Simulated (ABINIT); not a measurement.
# InAg (Pm-3m) in ABINIT: a series of runs, part 2 of 2

ABINIT 10.8.3 (patched build).

## Step 3: Equation of state, r2SCAN

The input, run.abi:

```
ndtset 7
getwfk -1
scalecart1 3*0.9795861087
scalecart2 3*0.9864848297
scalecart3 3*0.9932883884
scalecart4 3*1.0000000000
scalecart5 3*1.0066227096
scalecart6 3*1.0131594038
scalecart7 3*1.0196128224

pp_dirpath "./"
pseudos "In.GGA_PBE-JTH.xml, Ag.GGA_PBE-JTH.xml"

acell 3*1.0 Angstrom
rprim
     3.4647886600     0.0000000000     0.0000000000
     0.0000000000     3.4647886600     0.0000000000
     0.0000000000     0.0000000000     3.4647886600
ntypat 2
znucl 49 47
natom 2
typat 1 2
xred
     0.5000000000     0.5000000000     0.5000000000
     0.0000000000     0.0000000000     0.0000000000

ecut 26.0
pawecutdg 48.0

kptopt 1
ngkpt 8 8 8
nshiftk 1
shiftk 0.0 0.0 0.0

ixc -497498
usekden 1
pawxcdev 0

nband 16
occopt 3
tsmear 0.00183747

nstep 100
tolvrs 1.0e-7

iomode 3
prtwf 1
prtden 0
prteig 0
prtebands 0
```

Potentials or basis: JTH PAW PBE v2.0.

The run is started by

```sh
abinit run.abi > log 2>&1
```

run.abo:

```text
.Version 10.8.3 of ABINIT
 DATASET    1 : space group Pm -3 m (#221); Bravais cP (primitive cubic)
================================================================================
 Values of the parameters that define the memory need for DATASET  1.
     intxc =       0    ionmov =       0      iscf =      17    lmnmax =      18
     lnmax =       6     mgfft =      30  mpssoang =       3    mqgrid =    3001
     natom =       2  nloc_mem =       2    nspden =       1   nspinor =       1
    nsppol =       1      nsym =      48    n1xccc =       1    ntypat =       2
    occopt =       3   xclevel =       2
       mpw =        1691          nfft =       27000          nkpt =          35
 PAW method is used; the additional fine FFT grid is defined by:
   mgfftf=        45    nfftf =     91125
================================================================================
================================================================================
[... 71 lines left out ...]
 DATASET    7 : space group Pm -3 m (#221); Bravais cP (primitive cubic)
================================================================================
 Values of the parameters that define the memory need for DATASET  7.
     intxc =       0    ionmov =       0      iscf =      17    lmnmax =      18
     lnmax =       6     mgfft =      32  mpssoang =       3    mqgrid =    3001
     natom =       2  nloc_mem =       2    nspden =       1   nspinor =       1
    nsppol =       1      nsym =      48    n1xccc =       1    ntypat =       2
    occopt =       3   xclevel =       2
       mpw =        1900          nfft =       32768          nkpt =          35
 PAW method is used; the additional fine FFT grid is defined by:
   mgfftf=        45    nfftf =     91125
================================================================================
================================================================================

--------------------------------------------------------------------------------
------------- Echo of variables that govern the present computation ------------
--------------------------------------------------------------------------------
 -outvars: echo values of preprocessed input variables --------
            acell      1.8897261259E+00  1.8897261259E+00  1.8897261259E+00 Bohr
              amu      1.14820000E+02  1.07868200E+02
             ecut      2.60000000E+01 Hartree
           getwfk          -1
              ixc     -497498
           jdtset        1    2    3    4    5    6    7
         kptrlatt        8    0    0      0    8    0      0    0    8
          kptrlen1     5.13107333E+01
          kptrlen2     5.16720884E+01
          kptrlen3     5.20284589E+01
          kptrlen4     5.23800132E+01
          kptrlen5     5.27269108E+01
          kptrlen6     5.30693030E+01
          kptrlen7     5.34073331E+01
            natom           2
            nband          16
           ndtset           7
            ngfft1         30      30      30
            ngfft2         30      30      30
            ngfft3         30      30      30
            ngfft4         32      32      32
            ngfft5         32      32      32
            ngfft6         32      32      32
            ngfft7         32      32      32
          ngfftdg          45      45      45
             nkpt          35
            nstep         100
             nsym          48
           ntypat           2
           occopt           3
        pawecutdg      4.80000000E+01 Hartree
         pawxcdev           0
           prtden           0
        prtebands           0
           prteig           0
          prtkden           1
[... 42 lines left out ...]
                       0.0000000000E+00  0.0000000000E+00  0.0000000000E+00
            xcart2     3.2295055258E+00  3.2295055258E+00  3.2295055258E+00
                       0.0000000000E+00  0.0000000000E+00  0.0000000000E+00
            xcart3     3.2517786818E+00  3.2517786818E+00  3.2517786818E+00
                       0.0000000000E+00  0.0000000000E+00  0.0000000000E+00
            xcart4     3.2737508258E+00  3.2737508258E+00  3.2737508258E+00
                       0.0000000000E+00  0.0000000000E+00  0.0000000000E+00
            xcart5     3.2954319268E+00  3.2954319268E+00  3.2954319268E+00
                       0.0000000000E+00  0.0000000000E+00  0.0000000000E+00
            xcart6     3.3168314348E+00  3.3168314348E+00  3.3168314348E+00
                       0.0000000000E+00  0.0000000000E+00  0.0000000000E+00
            xcart7     3.3379583193E+00  3.3379583193E+00  3.3379583193E+00
                       0.0000000000E+00  0.0000000000E+00  0.0000000000E+00
             xred      5.0000000000E-01  5.0000000000E-01  5.0000000000E-01
                       0.0000000000E+00  0.0000000000E+00  0.0000000000E+00
            znucl       49.00000   47.00000

================================================================================

 chkinp: Checking input parameters for consistency, jdtset=   1.

 chkinp: Checking input parameters for consistency, jdtset=   2.
[... 36 lines left out ...]
 getcut: wavevector=  0.0000  0.0000  0.0000  ngfft=  45  45  45
         ecut(hartree)=     48.000   => boxcut(ratio)=   2.19963

--- Pseudopotential description ------------------------------------------------
- pspini: atom type   1  psp file is ./In.GGA_PBE-JTH.xml
 Pseudopotential format is: paw10
 basis_size (lnmax)=  6 (lmn_size= 18), orbitals=   0   0   1   1   2   2
 Spheres core radius: rc_sph= 2.50644782
 Shapefunction is BESSEL type: shapef(r,l)=aa(1,l)*jl(q(1,l)*r)+aa(2,l)*jl(q(2,l)*r)
 Radius for shape functions =  1.40569481
 Compensation charge density is not taken into account in XC energy/potential

- pspini: atom type   2  psp file is ./Ag.GGA_PBE-JTH.xml
 Pseudopotential format is: paw10
 basis_size (lnmax)=  6 (lmn_size= 18), orbitals=   0   0   1   1   2   2
 Spheres core radius: rc_sph= 2.51516130
 Shapefunction is BESSEL type: shapef(r,l)=aa(1,l)*jl(q(1,l)*r)+aa(2,l)*jl(q(2,l)*r)
 Radius for shape functions =  2.20290272
 Compensation charge density is not taken into account in XC energy/potential

   1.58606674E+03                                ecore*ucvol(ha*bohr**3)
--------------------------------------------------------------------------------

================================================================================

--- !BeginCycle
iteration_state: {dtset: 1, }
solver: {iscf: 17, nstep: 100, nline: 4, wfoptalg: 10, }
tolerances: {tolvrs: 1.00E-07, }
...
[... 1263 lines left out ...]
-Cartesian components of stress tensor (GPa)         [Pressure= -3.4379E+00 GPa]
- sigma(1 1)=  3.43786055E+00  sigma(3 2)=  0.00000000E+00
- sigma(2 2)=  3.43786055E+00  sigma(3 1)=  0.00000000E+00
- sigma(3 3)=  3.43786055E+00  sigma(2 1)=  0.00000000E+00

== END DATASET(S) ==============================================================
================================================================================

 -outvars: echo values of variables after computation  --------
            acell      1.8897261259E+00  1.8897261259E+00  1.8897261259E+00 Bohr
           etotal1    -5.9496386582E+01
           etotal2    -5.9497052241E+01
           etotal3    -5.9497389797E+01
           etotal4    -5.9497458730E+01
           etotal5    -5.9497278566E+01
           etotal6    -5.9496858079E+01
           etotal7    -5.9496290166E+01
            fcart1    -0.0000000000E+00 -0.0000000000E+00 -0.0000000000E+00
                      -0.0000000000E+00 -0.0000000000E+00 -0.0000000000E+00
            fcart2    -0.0000000000E+00 -0.0000000000E+00 -0.0000000000E+00
                      -0.0000000000E+00 -0.0000000000E+00 -0.0000000000E+00
            fcart3    -0.0000000000E+00 -0.0000000000E+00 -0.0000000000E+00
                      -0.0000000000E+00 -0.0000000000E+00 -0.0000000000E+00
            fcart4    -0.0000000000E+00 -0.0000000000E+00 -0.0000000000E+00
                      -0.0000000000E+00 -0.0000000000E+00 -0.0000000000E+00
            fcart5    -0.0000000000E+00 -0.0000000000E+00 -0.0000000000E+00
                      -0.0000000000E+00 -0.0000000000E+00 -0.0000000000E+00
[... 38 lines left out ...]
                       0.0000000000E+00  0.0000000000E+00  0.0000000000E+00
           xangst1     1.6970294205E+00  1.6970294205E+00  1.6970294205E+00
                       0.0000000000E+00  0.0000000000E+00  0.0000000000E+00
           xangst2     1.7089807256E+00  1.7089807256E+00  1.7089807256E+00
                       0.0000000000E+00  0.0000000000E+00  0.0000000000E+00
           xangst3     1.7207671721E+00  1.7207671721E+00  1.7207671721E+00
                       0.0000000000E+00  0.0000000000E+00  0.0000000000E+00
           xangst4     1.7323943300E+00  1.7323943300E+00  1.7323943300E+00
                       0.0000000000E+00  0.0000000000E+00  0.0000000000E+00
           xangst5     1.7438674746E+00  1.7438674746E+00  1.7438674746E+00
                       0.0000000000E+00  0.0000000000E+00  0.0000000000E+00
           xangst6     1.7551916065E+00  1.7551916065E+00  1.7551916065E+00
                       0.0000000000E+00  0.0000000000E+00  0.0000000000E+00
           xangst7     1.7663714723E+00  1.7663714723E+00  1.7663714723E+00
                       0.0000000000E+00  0.0000000000E+00  0.0000000000E+00
             xred      5.0000000000E-01  5.0000000000E-01  5.0000000000E-01
                       0.0000000000E+00  0.0000000000E+00  0.0000000000E+00
 Calculation completed.
```

Results:

```yaml
Equilibrium_volume: 20.68 Å³/atom
Bulk_modulus: 66 GPa
Pressure_derivative_of_the_bulk_modulus: "5.9 (rough: it moves with the points fitted)"
```

Energy against volume, from the lowest point:
| volume (Å³/atom) | energy (meV/atom) |
| --- | --- |
| 19.549 | 14.59 |
| 19.965 | 5.53 |
| 20.381 | 0.94 |
| 20.797 | 0.00 |
| 21.213 | 2.45 |
| 21.629 | 8.17 |
| 22.045 | 15.90 |

Caveat: pressures at fixed basis lie under the slope of the energies; the PAW data sets were made with another functional, which shifts forces and pressure a little.
